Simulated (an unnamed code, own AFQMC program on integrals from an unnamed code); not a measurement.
# ScH2O+ (singlet): quantum Monte Carlo beside coupled cluster, def2-SVP

How near does AFQMC come to the top of the ladder for ScH2O+ (singlet)?

The runs use the unnamed code, Gaussian basis, and an in-house AFQMC program on its integrals; all values are calculated; def2-SVP, frozen cores.

Plan: PBE (unrestricted); r2SCAN (unrestricted); PBE0 (unrestricted); B3LYP (unrestricted); wB97M-V (unrestricted); B2PLYP (unrestricted); CCSD(T) on RHF; CCSDT(Q) on RHF; CCSD(T) on RHF; CCSD(T) on RHF; Phaseless AFQMC, CISD trial on RHF; Phaseless AFQMC, single-determinant trial on RHF; Free-projection AFQMC, CISD trial on RHF; UHF; CCSD(T) on UHF; CCSDT(Q) on UHF; Phaseless AFQMC, single-determinant trial on UHF.

2 further runs of the same task are left out: 2 that didn't finish.

**1. What is computed**

The geometry is a PBE0/def2-TZVP stationary point (not a proven minimum).

4 atoms, charge 1, spin multiplicity 1.

Atoms are counted from 1 here; the program's logs count them from 0.

Bond lengths: Sc1–O2 2.094 Å, O2–H3 0.968 Å, O2–H4 0.968 Å. Angles: Sc1–O2–H3 125.9°, Sc1–O2–H4 125.9°, H3–O2–H4 108.1°.

**2. PBE (unrestricted)**

File in.yaml:

```yaml
crystal:
  periodic: [false, false, false]
  atoms:
    - {symbol: Sc, position_ang: [0.000000, 0.000000, 0.617143]}
    - {symbol: O, position_ang: [0.000000, 0.000000, -1.476490]}
    - {symbol: H, position_ang: [0.000000, 0.783613, -2.044398]}
    - {symbol: H, position_ang: [0.000000, -0.783613, -2.044398]}
basis:
  gaussian: {orbitals: def2-SVP}
total_charge: 1
magnetization: {spin_polarized: true, initial_magnetization: 0}
hamiltonian: {xc: {name: PBE}}
output: {orbitals: {seedname: orbitals}}
```

On the command line:

```sh
$ dft run in.yaml --threads 1 --pin off --events-out ev --progress --plain --max-ram 1843MiB
```

Output:

```text
Functional definition: PBE
  name "PBE"
  cite "Perdew, Burke & Ernzerhof, Phys. Rev. Lett. 77, 3865 (1996) doi:10.1103/PhysRevLett.77.3865"
  parent pbe
  parameter kappa = 0.804
  parameter beta = 0.06672455060314922
  exchange = pbe_x(kappa = kappa, mu = beta*pi^2/3)
  correlation = pbe_c(beta = beta)
641 factors; their error is unknown
mean field evaluation 1: about -22737.7663 eV, gradient 7.3e1 eV
mean field evaluation 2: about -22662.4333 eV, gradient 1.3e2 eV
mean field evaluation 4: about -22720.1136 eV, gradient 8.7e1 eV
mean field evaluation 8: about -22758.2207 eV, gradient 6.5e0 eV
mean field evaluation 16: about -22758.8378 eV, gradient 8.2e-4 eV
mean field evaluation 32: about -22759.3642 eV, gradient 1.2e0 eV
mean field evaluation 64: about -22759.3947 eV, gradient 3.7e-3 eV
mean field evaluation 96: about -22759.3950 eV, gradient 2.5e-3 eV
mean field evaluation 128: about -22758.8378 eV, gradient 5.6e-2 eV
mean field evaluation 160: about -22759.1417 eV, gradient 7.2e-6 eV
mean field evaluation 192: about -22759.3918 eV, gradient 4.4e-1 eV
mean field evaluation 224: about -22759.1665 eV, gradient 5.5e-1 eV
mean field evaluation 256: about -22759.0329 eV, gradient 4.7e0 eV
mean field evaluation 288: about -22758.7064 eV, gradient 5.7e0 eV
mean field evaluation 320: about -22759.3949 eV, gradient 7.6e-2 eV
mean field evaluation 352: about -22758.9382 eV, gradient 1.7e0 eV
mean field evaluation 384: about -22759.1903 eV, gradient 1.4e0 eV
mean field -22759.39501800 eV, -836.3923400396 hartree, gradient 4.4e-6 eV, S^2 0.894060; 23 other end points of the search recorded, 0 dependent functions left out
reference -22759.39505405 eV, -836.3923413644 hartree; 15, 15 occupied and 40, 40 virtual orbitals, 641 factors
Total energy: -22759.39505405 eV, -836.3923413644 hartree
```

Wall time 86 s (1 thread of Arm Neoverse V1, shared host).

From the report: ⟨S²⟩ of the determinant 0.894 (pure singlet: 0.00). The determinant is far from a pure spin state, so its energy mixes those of several spin states (harmless only where they are near-degenerate, as at dissociation).

**3. r2SCAN (unrestricted)**

in.yaml, as its differences from that of step 2:

```diff
@@ -11,3 +11,2 @@
 magnetization: {spin_polarized: true, initial_magnetization: 0}
-hamiltonian: {xc: {name: PBE}}
-output: {orbitals: {seedname: orbitals}}
+hamiltonian: {xc: {name: r2SCAN}}
```

Same command.

Output, shortened:

```text
Functional definition: r2SCAN
  name "r2SCAN"
  cite "Furness, Kaplan, Ning, Perdew & Sun, J. Phys. Chem. Lett. 11, 8208 (2020) doi:10.1021/acs.jpclett.0c02405"
  cite "Furness, Kaplan, Ning, Perdew & Sun, J. Phys. Chem. Lett. 11, 9248 (2020) doi:10.1021/acs.jpclett.0c03077"
  parent r2scan
[...]
641 factors; their error is unknown
[...]
mean field -22765.90649987 eV, -836.6316325844 hartree, gradient 8.8e-6 eV, S^2 0.930648; 10 other end points of the search recorded, 0 dependent functions left out
reference -22765.90651279 eV, -836.6316330594 hartree; 15, 15 occupied and 40, 40 virtual orbitals, 641 factors
Total energy: -22765.90651279 eV, -836.6316330594 hartree
```

Run time: 1.8 min. Hardware: 1 thread of Arm Neoverse V1, shared host.

From the report: ⟨S²⟩ of the determinant 0.931 (pure singlet: 0.00). The determinant is far from a pure spin state, so its energy mixes those of several spin states (harmless only where they are near-degenerate, as at dissociation).

**4. PBE0 (unrestricted)**

in.yaml, as its differences from that of step 3:

```diff
@@ -11,2 +11,3 @@
 magnetization: {spin_polarized: true, initial_magnetization: 0}
-hamiltonian: {xc: {name: r2SCAN}}
+hamiltonian: {xc: {name: PBE0}}
+output: {orbitals: {seedname: orbitals}}
```

Same command.

Output, shortened:

```text
Functional definition: PBE0
  name "PBE0"
  cite "Adamo & Barone, J. Chem. Phys. 110, 6158 (1999) doi:10.1063/1.478522"
  cite "Perdew, Burke & Ernzerhof, Phys. Rev. Lett. 77, 3865 (1996) doi:10.1103/PhysRevLett.77.3865"
  parent pbe
[...]
580 factors; integrals over basis functions are off by at most 1.2e-3 eV
[...]
mean field -22760.46656915 eV, -836.4317188179 hartree, gradient 6.8e-6 eV, S^2 0.905185; 8 other end points of the search recorded, 0 dependent functions left out
reference -22760.46659320 eV, -836.4317197017 hartree; 15, 15 occupied and 40, 40 virtual orbitals, 580 factors
Total energy: -22760.46659320 eV, -836.4317197017 hartree
```

Wall time 63 s (1 thread of Arm Neoverse V1, shared host).

From the report: ⟨S²⟩ of the determinant 0.905 (pure singlet: 0.00). The determinant is far from a pure spin state, so its energy mixes those of several spin states (harmless only where they are near-degenerate, as at dissociation).

**5. B3LYP (unrestricted)**

in.yaml, as its differences from that of step 4:

```diff
@@ -11,3 +11,2 @@
 magnetization: {spin_polarized: true, initial_magnetization: 0}
-hamiltonian: {xc: {name: PBE0}}
-output: {orbitals: {seedname: orbitals}}
+hamiltonian: {xc: {name: B3LYP}}
```

The command is unchanged.

Output, shortened:

```text
Functional definition: B3LYP
  name "B3LYP"
  cite "Stephens, Devlin, Chabalowski & Frisch, J. Phys. Chem. 98, 11623 (1994) doi:10.1021/j100096a001"
  cite "Becke, Phys. Rev. A 38, 3098 (1988) doi:10.1103/PhysRevA.38.3098"
  cite "Lee, Yang & Parr, Phys. Rev. B 37, 785 (1988) doi:10.1103/PhysRevB.37.785"
  cite "Vosko, Wilk & Nusair, Can. J. Phys. 58, 1200 (1980) doi:10.1139/p80-159"
[...]
580 factors; integrals over basis functions are off by at most 1.2e-3 eV
[...]
mean field -22768.33063420 eV, -836.7207178779 hartree, gradient 2.0e-6 eV, S^2 0.889671; 13 other end points of the search recorded, 0 dependent functions left out
reference -22768.33082344 eV, -836.7207248326 hartree; 15, 15 occupied and 40, 40 virtual orbitals, 580 factors
Total energy: -22768.33082344 eV, -836.7207248326 hartree
```

It took 2.1 min on 1 thread of Arm Neoverse V1, shared host.

From the report: ⟨S²⟩ of the determinant 0.890 (pure singlet: 0.00). The determinant is far from a pure spin state, so its energy mixes those of several spin states (harmless only where they are near-degenerate, as at dissociation).

**6. wB97M-V (unrestricted)**

in.yaml, as its differences from that of step 5:

```diff
@@ -11,2 +11,3 @@
 magnetization: {spin_polarized: true, initial_magnetization: 0}
-hamiltonian: {xc: {name: B3LYP}}
+hamiltonian: {xc: {name: wB97M-V}}
+output: {orbitals: {seedname: orbitals}}
```

The command is unchanged.

Output, shortened:

```text
Functional definition: wB97M-V
  name "wB97M-V"
  cite "Mardirossian & Head-Gordon, J. Chem. Phys. 144, 214110 (2016) doi:10.1063/1.4952647"
  cite "Becke, J. Chem. Phys. 107, 8554 (1997) doi:10.1063/1.475007"
  cite "Vydrov & Van Voorhis, J. Chem. Phys. 133, 244103 (2010) doi:10.1063/1.3521275"
  # Of w^i u^j: cxij and so on, Table III.
[...]
  gx(w, u) = 1 - cx + cx01*u + cx10*w
  gss(w, u) = css00 + css04*u^4 + css10*w + css20*w^2 + css43*w^4*u^3
  gos(w, u) = cos00 + cos10*w + (cos20 + cos21*u)*w^2 + (cos60 + cos61*u)*w^6
[...]
      + integral(e_c_pw_mod_opposite_spin*gos(b97_w_opposite, b97_u_opposite)) + vv10(b, c)
580 factors; integrals over basis functions are off by at most 1.2e-3 eV
134 factors; integrals over basis functions are off by at most 3.6e-5 eV
[...]
mean field -22765.94758716 eV, -836.6331425147 hartree, gradient 4.6e-6 eV, S^2 0.772053; 9 other end points of the search recorded, 0 dependent functions left out
reference -22765.94762488 eV, -836.6331439008 hartree; 15, 15 occupied and 40, 40 virtual orbitals, 580 factors
Total energy: -22765.94762488 eV, -836.6331439008 hartree
```

Wall time 4.6 min (1 thread of Arm Neoverse V1, shared host); peak memory 0.32 GiB.

From the report: ⟨S²⟩ of the determinant 0.772 (pure singlet: 0.00). The determinant is far from a pure spin state, so its energy mixes those of several spin states (harmless only where they are near-degenerate, as at dissociation).

**7. B2PLYP (unrestricted)**

in.yaml, as its differences from that of step 6:

```diff
@@ -11,3 +11,3 @@
 magnetization: {spin_polarized: true, initial_magnetization: 0}
-hamiltonian: {xc: {name: wB97M-V}}
-output: {orbitals: {seedname: orbitals}}
+hamiltonian: {xc: {name: B2PLYP}}
+correlation: {electrons: outside_noble_gas}
```

The command is unchanged.

Output, shortened:

```text
Functional definition: B2PLYP
  name "B2PLYP"
  cite "Grimme, J. Chem. Phys. 124, 034108 (2006) doi:10.1063/1.2148954"
  cite "Becke, Phys. Rev. A 38, 3098 (1988) doi:10.1103/PhysRevA.38.3098"
  cite "Lee, Yang & Parr, Phys. Rev. B 37, 785 (1988) doi:10.1103/PhysRevB.37.785"
[...]
580 factors; integrals over basis functions are off by at most 1.2e-3 eV
[...]
mean field -22757.86527824 eV, -836.3361231401 hartree, gradient 8.2e-9 eV, S^2 0.997859; 13 other end points of the search recorded, 0 dependent functions left out
10 core orbitals not correlated: weight in the atoms' cores, before any rotation towards them, 0.982 or more for the frozen orbitals, at most 0.016 for the correlated occupied ones
reference -22757.86541445 eV, -836.3361281460 hartree; 5, 5 occupied and 40, 40 virtual orbitals, 580 factors
second order -6.92928252 eV of doubles, -0.00000000 eV of singles
Total energy: -22759.73632074 eV, -836.4048826837 hartree
```

Run time: 1.9 min. Hardware: 1 thread of Arm Neoverse V1, shared host.

From the report: ⟨S²⟩ of the determinant 0.998 (pure singlet: 0.00). The determinant is far from a pure spin state, so its energy mixes those of several spin states (harmless only where they are near-degenerate, as at dissociation).

**8. CCSD(T) on RHF**

in.yaml, as its differences from that of step 7:

```diff
@@ -10,4 +10,3 @@
 total_charge: 1
-magnetization: {spin_polarized: true, initial_magnetization: 0}
-hamiltonian: {xc: {name: B2PLYP}}
-correlation: {electrons: outside_noble_gas}
+magnetization: {spin_polarized: false}
+correlation: {method: ccsd_t, electrons: outside_noble_gas, hamiltonian_folder: ham}
```

Same command.

Output, shortened:

```text
Functional definition: HF
  name "HF"
  cite "Fock, Z. Phys. 61, 126 (1930) doi:10.1007/BF01340294"
  parent pbe
[...]
580 factors; integrals over basis functions are off by at most 1.2e-3 eV
[...]
mean field -22732.31964825 eV, -835.3973385534 hartree, gradient 7.3e-7 eV, S^2 0.000000; 12 other end points of the search recorded, 0 dependent functions left out; unrestricted orbitals would lower it
[...]
determinant -22732.31964825 eV, -835.3973385534 hartree, with singles and doubles -22739.20107636 eV, -835.6502263720 hartree
determinant -22730.82226042 eV, -835.3423105656 hartree, with singles and doubles -22737.22688605 eV, -835.5776762165 hartree
determinant -22730.81177933 eV, -835.3419253926 hartree, with singles and doubles -22737.20751122 eV, -835.5769642046 hartree
determinant -22730.50863542 eV, -835.3307850597 hartree, with singles and doubles -22737.15951418 eV, -835.5752003458 hartree
determinant -22730.06390488 eV, -835.3144415137 hartree, with singles and doubles -22736.73235830 eV, -835.5595026570 hartree
unrestricted determinant -22733.39787345 eV, -835.4369625989 hartree, S^2 1.0005
10 core orbitals not correlated: weight in the atoms' cores, before any rotation towards them, 0.986 or more for the frozen orbitals, at most 0.013 for the correlated occupied ones
reference -22732.31964825 eV, -835.3973385534 hartree; 5, 5 occupied and 40, 40 virtual orbitals, 580 factors
second order -6.23958533 eV of doubles, -0.00000000 eV of singles
cycle   1  -6.84038346 eV  change   -1.1e-1 eV  update   3.5e-2
[...]
cycle  28  -6.91073554 eV  change    3.7e-6 eV  update   3.5e-6
perturbative correction -0.13064096 eV, -0.0048009668 hartree
Total energy: -22739.36102475 eV, -835.6561043672 hartree
```

It took 12 s on 1 thread of Arm Neoverse V1, shared host.

From the report: correlation -7.0414 eV; T1 0.044; largest double amplitude 0.21.

This run also writes the integrals to the folder ham.

**9. CCSDT(Q) on RHF**

in.yaml, as its differences from that of step 8:

```diff
@@ -11,2 +11,2 @@
 magnetization: {spin_polarized: false}
-correlation: {method: ccsd_t, electrons: outside_noble_gas, hamiltonian_folder: ham}
+correlation: {method: ccsdt_q, electrons: outside_noble_gas}
```

Launched as before.

Output, shortened:

```text
Functional definition: HF
  name "HF"
  cite "Fock, Z. Phys. 61, 126 (1930) doi:10.1007/BF01340294"
  parent pbe
[...]
1041 factors; integrals over basis functions are off by at most 1.7e-7 eV
[...]
mean field -22732.31966453 eV, -835.3973391517 hartree, gradient 4.4e-6 eV, S^2 0.000000; 12 other end points of the search recorded, 0 dependent functions left out; unrestricted orbitals would lower it
[...]
determinant -22732.31966453 eV, -835.3973391517 hartree, with singles and doubles -22739.20114943 eV, -835.6502290576 hartree
determinant -22730.82228707 eV, -835.3423115452 hartree, with singles and doubles -22737.22694834 eV, -835.5776785055 hartree
determinant -22730.81180436 eV, -835.3419263125 hartree, with singles and doubles -22737.20760008 eV, -835.5769674701 hartree
determinant -22730.50866370 eV, -835.3307860989 hartree, with singles and doubles -22737.15956646 eV, -835.5752022672 hartree
determinant -22730.06394004 eV, -835.3144428056 hartree, with singles and doubles -22736.73239443 eV, -835.5595039847 hartree
unrestricted determinant -22733.39789878 eV, -835.4369635295 hartree, S^2 1.0005
10 core orbitals not correlated: weight in the atoms' cores, before any rotation towards them, 0.986 or more for the frozen orbitals, at most 0.013 for the correlated occupied ones
reference -22732.31966453 eV, -835.3973391517 hartree; 5, 5 occupied and 40, 40 virtual orbitals, 1041 factors
second order -6.23966469 eV of doubles, -0.00000000 eV of singles
cycle   1  -6.52459905 eV  change   -2.8e-1 eV  update   8.4e-2
[...]
cycle  38  -7.04909585 eV  change   -2.2e-7 eV  update   9.8e-7
perturbative correction -0.01614199 eV, -0.0005932071 hartree
Total energy: -22739.38490236 eV, -835.6569818531 hartree
```

Wall time 32 s (1 thread of Arm Neoverse V1, shared host); peak memory 0.28 GiB.

From the report: correlation -7.0652 eV; T1 0.046; largest double amplitude 0.22.

**10. CCSD(T) on RHF**

in.yaml, as its differences from that of step 9:

```diff
@@ -8,5 +8,5 @@
 basis:
-  gaussian: {orbitals: def2-SVP}
+  gaussian: {orbitals: def2-TZVPP}
 total_charge: 1
 magnetization: {spin_polarized: false}
-correlation: {method: ccsdt_q, electrons: outside_noble_gas}
+correlation: {method: ccsd_t, electrons: outside_noble_gas}
```

The command is unchanged.

Output, shortened:

```text
Functional definition: HF
  name "HF"
  cite "Fock, Z. Phys. 61, 126 (1930) doi:10.1007/BF01340294"
  parent pbe
[...]
791 factors; integrals over basis functions are off by at most 9.8e-4 eV
[...]
mean field -22737.56984027 eV, -835.5902795516 hartree, gradient 2.4e-6 eV, S^2 0.000000; 10 other end points of the search recorded, 0 dependent functions left out; unrestricted orbitals would lower it
[...]
determinant -22737.56984027 eV, -835.5902795516 hartree, with singles and doubles -22746.05718857 eV, -835.9021838485 hartree
determinant -22736.21493761 eV, -835.5404877973 hartree, with singles and doubles -22744.41749888 eV, -835.8419263640 hartree
determinant -22736.20804233 eV, -835.5402344002 hartree, with singles and doubles -22744.46796915 eV, -835.8437811123 hartree
determinant -22735.84484632 eV, -835.5268871932 hartree, with singles and doubles -22744.17790915 eV, -835.8331216038 hartree
determinant -22735.40979092 eV, -835.5108992019 hartree, with singles and doubles -22743.77931942 eV, -835.8184737013 hartree
unrestricted determinant -22738.57315088 eV, -835.6271505362 hartree, S^2 1.0007
10 core orbitals not correlated: weight in the atoms' cores, before any rotation towards them, 0.983 or more for the frozen orbitals, at most 0.015 for the correlated occupied ones
reference -22737.56984027 eV, -835.5902795516 hartree; 5, 5 occupied and 108, 108 virtual orbitals, 791 factors
second order -7.90960534 eV of doubles, -0.00000000 eV of singles
cycle   1  -8.34614727 eV  change   -3.9e-1 eV  update   3.8e-2
[...]
cycle  24  -8.41723893 eV  change    1.0e-6 eV  update   4.8e-6
perturbative correction -0.25960700 eV, -0.0095403814 hartree
Total energy: -22746.24668620 eV, -835.9091477581 hartree
```

Wall time 76 s (1 thread of Arm Neoverse V1, shared host); peak memory 0.41 GiB.

From the report: correlation -8.6768 eV; T1 0.031; largest double amplitude 0.14.

**11. CCSD(T) on RHF**

in.yaml, as its differences from that of step 10:

```diff
@@ -8,3 +8,3 @@
 basis:
-  gaussian: {orbitals: def2-TZVPP}
+  gaussian: {orbitals: "def2-QZVPP.json"}
 total_charge: 1
```

The command is unchanged.

Output, shortened:

```text
Functional definition: HF
  name "HF"
  cite "Fock, Z. Phys. 61, 126 (1930) doi:10.1007/BF01340294"
  parent pbe
[...]
1329 factors; integrals over basis functions are off by at most 1.3e-3 eV
[...]
mean field -22738.04412368 eV, -835.6077091453 hartree, gradient 6.0e-6 eV, S^2 0.000000; 10 other end points of the search recorded, 0 dependent functions left out; unrestricted orbitals would lower it
[...]
determinant -22738.04412368 eV, -835.6077091453 hartree, with singles and doubles -22747.11769032 eV, -835.9411565690 hartree
determinant -22736.71046191 eV, -835.5586979793 hartree, with singles and doubles -22745.52178294 eV, -835.8825080548 hartree
determinant -22736.70407497 eV, -835.5584632636 hartree, with singles and doubles -22745.57920879 eV, -835.8846184156 hartree
determinant -22736.34341910 eV, -835.5452094048 hartree, with singles and doubles -22745.29135615 eV, -835.8740400262 hartree
determinant -22735.91301452 eV, -835.5293923282 hartree, with singles and doubles -22744.89584309 eV, -835.8595051896 hartree
unrestricted determinant -22739.08698785 eV, -835.6460336966 hartree, S^2 1.0013
10 core orbitals not correlated: weight in the atoms' cores, before any rotation towards them, 0.983 or more for the frozen orbitals, at most 0.015 for the correlated occupied ones
reference -22738.04412368 eV, -835.6077091453 hartree; 5, 5 occupied and 195, 195 virtual orbitals, 1329 factors
second order -8.50348709 eV of doubles, -0.00000000 eV of singles
cycle   1  -8.85116142 eV  change   -7.2e-1 eV  update   4.1e-2
[...]
cycle  24  -8.93561159 eV  change    6.9e-7 eV  update   5.6e-6
perturbative correction -0.29701845 eV, -0.0109152267 hartree
Total energy: -22747.27675372 eV, -835.9470020412 hartree
```

Wall time 4.9 min (1 thread of Arm Neoverse V1, shared host); peak memory 1.4 GiB.

From the report: correlation -9.2326 eV; T1 0.030; largest double amplitude 0.14.

(Part 1 of 2 ends here.)
